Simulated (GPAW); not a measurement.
Crystal: TaCo.

```
Ta Co
1.0
     3.06840    0.00000    0.00000
     0.00000    3.06840    0.00000
     0.00000    0.00000    3.06840
Ta Co
1 1
Direct
  0.00000 0.00000 0.00000
  0.50000 0.50000 0.50000
```

The cell comes from a database or a generator and needn't be the stable form of this composition.

Program: GPAW 26.7.0. Alike in all runs: spin collinear, ferromagnetic start; cell as given; k mesh 9 × 9 × 9; cutoff (eV) 600.

Task: Order these runs on this cell by their pressure, lowest first.
A. level PBE; potentials or basis GPAW PAW data sets (gpaw-data 1.2.1), pw; smearing gaussian 0.1 eV
B. level BLYP; potentials or basis PAW data sets generated in the run's folder for this functional, pw; smearing methfessel-paxton 0.1 eV; smearing order 1; eigensolver davidson
C. level PBE+U; potentials or basis GPAW PAW data sets (gpaw-data 1.2.1), pw; U Co d U = 3.5 eV, Ta d U = 4 eV; smearing fermi-dirac 0.05 eV; band path GXMGRX,MR; band points 80

Result: A (2.5 GPa), B (9.1 GPa), C (16.0 GPa).

Cost: 3 timed runs behind this (inputs of 2 atoms) took 32 to 80 s of wall time each, on one thread of Arm Neoverse V2. For example: PBE single point, 32 s; PBE+U band structure, 80 s. Each time covers all that its run computed. The hosts were shared with other jobs.
